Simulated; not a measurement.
**GeIF₂ radical: a spread of methods and bases**

How do the results and run time of GeIF₂ radical respond when the settings are drawn wide?

Program: an electronic-structure code, Gaussian basis. Level of theory: the settings change from run to run. These are calculated values, not measurements.

### Step 1. The geometry

The structure was relaxed beforehand with PBE0-D4 in a triple-zeta def2 set. I takes a core potential in def2 sets; no spin-orbit term is included.

SMILES `[F][Ge]([F])[I]`, 4 atoms, charge 0, spin multiplicity 2.

Atoms are counted from 1 here; the program's logs count them from 0.

Bond lengths: F1–Ge2 1.730 Å, Ge2–F3 1.730 Å, Ge2–I4 2.526 Å. Angles: F1–Ge2–F3 102.7°, F1–Ge2–I4 109.6°, F3–Ge2–I4 109.6°.

### Step 2. PBE-QIDH/def2-TZVPP

This run has finite nuclei, high accuracy, the search for lower states set to full.

File in.yaml:

```yaml
crystal:
  periodic: [false, false, false]
  atoms:
    - {symbol: F, position_ang: [1.145546, 0.767138, 0.990416]}
    - {symbol: Ge, position_ang: [-0.204066, -0.192950, 0.489654]}
    - {symbol: F, position_ang: [0.553796, -1.620250, -0.128771]}
    - {symbol: I, position_ang: [-1.439777, 0.985861, -1.371699]}
basis:
  gaussian: {orbitals: def2-TZVPP, nuclear_model: gaussian}
magnetization: {spin_polarized: true, initial_magnetization: 1}
hamiltonian: {xc: {name: PBE-QIDH}}
accuracy: high
scf: {lower_state_search: full}
```

The run is started by

```bash
> dft run in.yaml --threads 4 --pin off --events-out ev --progress --plain --max-ram 10444MiB
```

Standard output:

```text
Functional definition: PBE-QIDH
  name "PBE-QIDH"
  cite "Brémond, Sancho-García, Pérez-Jiménez & Adamo, J. Chem. Phys. 141, 031101 (2014) doi:10.1063/1.4890314"
  cite "Perdew, Burke & Ernzerhof, Phys. Rev. Lett. 77, 3865 (1996) doi:10.1103/PhysRevLett.77.3865"
  parameter a = 3^(-1/3)
  parameter c = 1/3
  exchange = (1 - a)*pbe_x + a*exact_x
  correlation = (1 - c)*pbe_c + c*(mp2_os + mp2_ss)
2605 factors; integrals over basis functions are off by at most 4.4e-9 eV
mean field evaluation 1: about -70016.3059 eV, gradient 3.1e1 eV
mean field evaluation 2: about -70016.3709 eV, gradient 3.1e1 eV
mean field evaluation 4: about -70019.6107 eV, gradient 1.8e0 eV
mean field evaluation 8: about -70019.6682 eV, gradient 3.3e-1 eV
mean field evaluation 16: about -70019.6705 eV, gradient 3.2e-3 eV
mean field evaluation 32: about -70019.6705 eV, gradient 3.6e-7 eV
mean field evaluation 64: about -70019.6705 eV, gradient 1.8e-5 eV
mean field evaluation 96: about -70019.6705 eV, gradient 1.0e-3 eV
mean field evaluation 128: about -70019.6705 eV, gradient 2.1e-2 eV
mean field -70019.67054281 eV, -2573.1754314108 hartree, gradient 9.6e-8 eV, S^2 0.763694; 3 other end points of the search recorded, 0 dependent functions left out
15 core orbitals not correlated: weight in the atoms' cores, before any rotation towards them, 1.000 or more for the frozen orbitals, at most 0.000 for the correlated occupied ones
reference -70019.67054362 eV, -2573.1754314408 hartree; 23, 22 occupied and 122, 123 virtual orbitals, 2605 factors
second order -36.64367531 eV of doubles, -0.00000000 eV of singles
Total energy: -70031.88510206 eV, -2573.6243081841 hartree
```

Wall time 30 s (4 threads of Arm Neoverse V1, shared host); peak memory 1 GiB.

⟨S²⟩ 0.764.

### Step 3. PBE-QIDH/def2-mTZVP

in.yaml, as its differences from that of step 2:

```diff
@@ -8,6 +8,5 @@
 basis:
-  gaussian: {orbitals: def2-TZVPP, nuclear_model: gaussian}
+  gaussian: {orbitals: def2-mTZVP}
 magnetization: {spin_polarized: true, initial_magnetization: 1}
 hamiltonian: {xc: {name: PBE-QIDH}}
-accuracy: high
-scf: {lower_state_search: full}
+output: {forces: true}
```

Launched as before.

Standard output:

```text
Functional definition: PBE-QIDH
  name "PBE-QIDH"
  cite "Brémond, Sancho-García, Pérez-Jiménez & Adamo, J. Chem. Phys. 141, 031101 (2014) doi:10.1063/1.4890314"
  cite "Perdew, Burke & Ernzerhof, Phys. Rev. Lett. 77, 3865 (1996) doi:10.1103/PhysRevLett.77.3865"
  parameter a = 3^(-1/3)
  parameter c = 1/3
  exchange = (1 - a)*pbe_x + a*exact_x
  correlation = (1 - c)*pbe_c + c*(mp2_os + mp2_ss)
964 factors; integrals over basis functions are off by at most 8.7e-4 eV
mean field evaluation 1: about -70013.7861 eV, gradient 3.1e1 eV
mean field evaluation 2: about -70013.7930 eV, gradient 3.1e1 eV
mean field evaluation 4: about -70017.0200 eV, gradient 1.7e0 eV
mean field evaluation 8: about -70017.0688 eV, gradient 3.0e-1 eV
mean field evaluation 16: about -70017.0711 eV, gradient 3.9e-3 eV
mean field -70017.07108506 eV, -2573.0799031007 hartree, gradient 6.7e-6 eV, S^2 0.763218; 0 other end points of the search recorded, 0 dependent functions left out
15 core orbitals not correlated: weight in the atoms' cores, before any rotation towards them, 1.000 or more for the frozen orbitals, at most 0.000 for the correlated occupied ones
reference -70017.07109387 eV, -2573.0799034244 hartree; 23, 22 occupied and 72, 73 virtual orbitals, 964 factors
second order -22.76321200 eV of doubles, -0.00000000 eV of singles
the calculation of the forces begins
Total energy: -70024.65883121 eV, -2573.3587476283 hartree
Atom 0 at     1.145546     0.767138     0.990416 Å, force    -0.225362    -0.160434    -0.075737 eV/Å
Atom 1 at    -0.204066    -0.192950     0.489654 Å, force     0.283421    -0.000353    -0.149274 eV/Å
Atom 2 at     0.553796    -1.620250    -0.128771 Å, force    -0.127929     0.232646     0.108587 eV/Å
Atom 3 at    -1.439777     0.985861    -1.371699 Å, force     0.069870    -0.071860     0.116425 eV/Å
Dipole moment:    -0.461095     0.071490     0.091309 e Å
```

It took 7.5 s on 4 threads of Arm Neoverse V1, shared host; peak memory 0.39 GiB.

Largest force 0.320 eV/Å, dipole 2.28 D, ⟨S²⟩ 0.763.

### Step 4. B3LYP5/ANO-RCC-VTZP

This run has restricted open-shell orbitals, atoms shaken by 0.15 Å, the search for lower states set to light.

File in.yaml:

```yaml
crystal:
  periodic: [false, false, false]
  atoms:
    - {symbol: F, position_ang: [1.062488, 0.854128, 1.044307]}
    - {symbol: Ge, position_ang: [-0.216473, -0.375091, 0.535714]}
    - {symbol: F, position_ang: [0.541056, -1.552756, -0.074341]}
    - {symbol: I, position_ang: [-1.257025, 0.753713, -1.470442]}
basis:
  gaussian: {orbitals: ANO-RCC-VTZP}
magnetization: {spin_polarized: false, initial_magnetization: 1}
hamiltonian: {xc: {name: B3LYP5}}
scf: {lower_state_search: light}
```

Launched as before.

Standard output:

```text
Functional definition: B3LYP5
  name "B3LYP5"
  cite "Stephens, Devlin, Chabalowski & Frisch, J. Phys. Chem. 98, 11623 (1994) doi:10.1021/j100096a001"
  cite "Becke, Phys. Rev. A 38, 3098 (1988) doi:10.1103/PhysRevA.38.3098"
  cite "Lee, Yang & Parr, Phys. Rev. B 37, 785 (1988) doi:10.1103/PhysRevB.37.785"
  cite "Vosko, Wilk & Nusair, Can. J. Phys. 58, 1200 (1980) doi:10.1139/p80-159"
  parameter a0 = 0.2
  parameter ax = 0.72
  parameter ac = 0.81
  exchange = (1 - a0 - ax)*slater_x + ax*b88_x + a0*exact_x
  correlation = (1 - ac)*vwn5_c + ac*lyp_c
1243 factors; integrals over basis functions are off by at most 4.8e-4 eV
mean field evaluation 1: about -256168.3402 eV, gradient 5.4e1 eV
mean field evaluation 2: about -256168.3662 eV, gradient 5.4e1 eV
mean field evaluation 4: about -256171.0313 eV, gradient 3.1e1 eV
mean field evaluation 8: about -256172.6955 eV, gradient 1.1e0 eV
mean field evaluation 16: about -256172.6993 eV, gradient 4.1e-3 eV
mean field -256172.69928794 eV, -9414.1730587396 hartree, gradient 5.4e-5 eV, S^2 0.750000; 0 other end points of the search recorded, 0 dependent functions left out
reference -256172.69953614 eV, -9414.1730678609 hartree; 52, 51 occupied and 119, 120 virtual orbitals, 1243 factors
Total energy: -256172.69953614 eV, -9414.1730678609 hartree
Relativity: scalar
```

Wall time 11 s (4 threads of Arm Neoverse V1, shared host); peak memory 0.76 GiB.

### Step 5. wB97X-V/ANO-RCC-VTZP

Set apart from the defaults: multiplicity 4, a grid of angular degree 23, the search for lower states set to off.

File in.yaml:

```yaml
crystal:
  periodic: [false, false, false]
  atoms:
    - {symbol: F, position_ang: [1.145546, 0.767138, 0.990416]}
    - {symbol: Ge, position_ang: [-0.204066, -0.192950, 0.489654]}
    - {symbol: F, position_ang: [0.553796, -1.620250, -0.128771]}
    - {symbol: I, position_ang: [-1.439777, 0.985861, -1.371699]}
basis:
  gaussian: {orbitals: ANO-RCC-VTZP, final_grid: {core_spheres: 8, valence_spheres: 7, degree: 23}}
magnetization: {spin_polarized: true, initial_magnetization: 3}
hamiltonian: {xc: {name: wB97X-V}}
scf: {lower_state_search: off}
output: {forces: true}
```

Launched as before.

Standard output:

```text
Functional definition: wB97X-V
  name "wB97X-V"
  cite "Mardirossian & Head-Gordon, Phys. Chem. Chem. Phys. 16, 9904 (2014) doi:10.1039/C3CP54374A"
  cite "Becke, J. Chem. Phys. 107, 8554 (1997) doi:10.1063/1.475007"
  cite "Vydrov & Van Voorhis, J. Chem. Phys. 133, 244103 (2010) doi:10.1063/1.3521275"
  parameter omega = 0.3/bohr
  parameter cx = 0.167
  parameter cx1 = 0.603
  parameter cx2 = 1.194
  parameter css0 = 0.556
  parameter css1 = -0.257
  parameter cos0 = 1.219
  parameter cos1 = -1.850
  parameter b = 6.0
  parameter c = 0.01
  exchange = spin_sum(e_x_unif_sr(omega)*poly(b97_u_x, 1 - cx, cx1, cx2)) + cx*exact_x_sr(omega) + exact_x_lr(omega)
  correlation = spin_sum(e_c_pw_same_spin*poly(b97_u_same, css0, css1))
      + integral(e_c_pw_opposite_spin*poly(b97_u_opposite, cos0, cos1)) + vv10(b, c)
these checks for a lower state are left out or cut short: stability, starts, cluster_reference, orbital_swaps, neighbouring_geometries, increment
1244 factors; integrals over basis functions are off by at most 4.3e-4 eV
243 factors; integrals over basis functions are off by at most 6.8e-6 eV
mean field evaluation 1: about -256155.8447 eV, gradient 3.6e1 eV
mean field evaluation 2: about -256149.7172 eV, gradient 6.1e1 eV
mean field evaluation 4: about -256160.8672 eV, gradient 1.3e0 eV
mean field evaluation 8: about -256160.9764 eV, gradient 2.6e-1 eV
mean field evaluation 16: about -256160.9821 eV, gradient 2.8e-3 eV
mean field evaluation 32: about -256160.8199 eV, gradient 5.8e0 eV
mean field -256160.99000200 eV, -9413.7427504182 hartree, gradient 1.7e-6 eV, S^2 3.757002; 0 other end points of the search recorded, 0 dependent functions left out
the calculation of the forces begins
reference -256160.99000108 eV, -9413.7427503844 hartree; 53, 50 occupied and 118, 121 virtual orbitals, 1244 factors
Total energy: -256160.99000108 eV, -9413.7427503844 hartree
Relativity: scalar
Atom 0 at     1.145546     0.767138     0.990416 Å, force     0.722172     0.544390     0.909541 eV/Å
Atom 1 at    -0.204066    -0.192950     0.489654 Å, force     1.643540    -1.402150     2.122228 eV/Å
Atom 2 at     0.553796    -1.620250    -0.128771 Å, force     0.277226    -1.250334     0.068077 eV/Å
Atom 3 at    -1.439777     0.985861    -1.371699 Å, force    -2.642938     2.108094    -3.099846 eV/Å
Dipole moment:    -0.767618     0.371933    -0.387538 e Å
Checks for a lower state left out: stability, starts, cluster_reference, orbital_swaps, neighbouring_geometries, increment
```

It took 41 s on 4 threads of Arm Neoverse V1, shared host; peak memory 1.1 GiB.

Largest force 4.587 eV/Å, dipole 4.50 D, ⟨S²⟩ 3.757.

### Step 6. wB97X/def2-SVPD

This run has multiplicity 4, a grid of angular degree 23.

in.yaml, as its differences from that of step 5:

```diff
@@ -8,6 +8,5 @@
 basis:
-  gaussian: {orbitals: ANO-RCC-VTZP, final_grid: {core_spheres: 8, valence_spheres: 7, degree: 23}}
+  gaussian: {orbitals: def2-SVPD, final_grid: {core_spheres: 8, valence_spheres: 7, degree: 23}}
 magnetization: {spin_polarized: true, initial_magnetization: 3}
-hamiltonian: {xc: {name: wB97X-V}}
-scf: {lower_state_search: off}
+hamiltonian: {xc: {name: wB97X}}
 output: {forces: true}
```

Launched as before.

Standard output:

```text
Functional definition: wB97X
  name "wB97X"
  cite "Chai & Head-Gordon, J. Chem. Phys. 128, 084106 (2008) doi:10.1063/1.2834918"
  cite "Becke, J. Chem. Phys. 107, 8554 (1997) doi:10.1063/1.475007"
  parameter omega = 0.3/bohr
  parameter cx = 0.157706
  parameter cx1 = 0.726479
  parameter cx2 = 1.04760
  parameter cx3 = -5.70635
  parameter cx4 = 13.2794
  parameter css1 = -4.33879
  parameter css2 = 18.2308
  parameter css3 = -31.7430
  parameter css4 = 17.2901
  parameter cos1 = 2.37031
  parameter cos2 = -11.3995
  parameter cos3 = 6.58405
  parameter cos4 = -3.78132
  # The coefficients of nought are those of the uniform gas.
  exchange = spin_sum(e_x_unif_sr(omega)*poly(b97_u_x, 1 - cx, cx1, cx2, cx3, cx4)) + cx*exact_x_sr(omega)
      + exact_x_lr(omega)
  correlation = spin_sum(e_c_pw_same_spin*poly(b97_u_same, 1, css1, css2, css3, css4))
      + integral(e_c_pw_opposite_spin*poly(b97_u_opposite, 1, cos1, cos2, cos3, cos4))
1252 factors; integrals over basis functions are off by at most 2.6e-4 eV
358 factors; integrals over basis functions are off by at most 3.7e-5 eV
mean field evaluation 1: about -70033.9973 eV, gradient 3.6e1 eV
mean field evaluation 2: about -70027.4370 eV, gradient 6.0e1 eV
mean field evaluation 4: about -70039.1742 eV, gradient 1.5e0 eV
mean field evaluation 8: about -70039.2752 eV, gradient 2.4e-1 eV
mean field evaluation 16: about -70039.2812 eV, gradient 7.7e-3 eV
mean field evaluation 32: about -70039.2861 eV, gradient 3.1e-2 eV
mean field evaluation 64: about -70039.2916 eV, gradient 3.1e-3 eV
mean field -70039.29160249 eV, -2573.8964920546 hartree, gradient 2.4e-9 eV, S^2 3.756619; 10 other end points of the search recorded, 0 dependent functions left out
the calculation of the forces begins
reference -70039.29158110 eV, -2573.8964912685 hartree; 39, 36 occupied and 80, 83 virtual orbitals, 1252 factors
Total energy: -70039.29158110 eV, -2573.8964912685 hartree
Atom 0 at     1.145546     0.767138     0.990416 Å, force     1.119339     0.795796     1.032730 eV/Å
Atom 1 at    -0.204066    -0.192950     0.489654 Å, force     1.076707    -1.375428     2.209165 eV/Å
Atom 2 at     0.553796    -1.620250    -0.128771 Å, force     0.470930    -1.554551    -0.083449 eV/Å
Atom 3 at    -1.439777     0.985861    -1.371699 Å, force    -2.666976     2.134184    -3.158446 eV/Å
Dipole moment:    -0.690354     0.347608    -0.370620 e Å
```

Wall time 26 s (4 threads of Arm Neoverse V1, shared host); peak memory 0.57 GiB.

Largest force 4.652 eV/Å, dipole 4.12 D, ⟨S²⟩ 3.757.

(Part 1 of 2 ends here.)
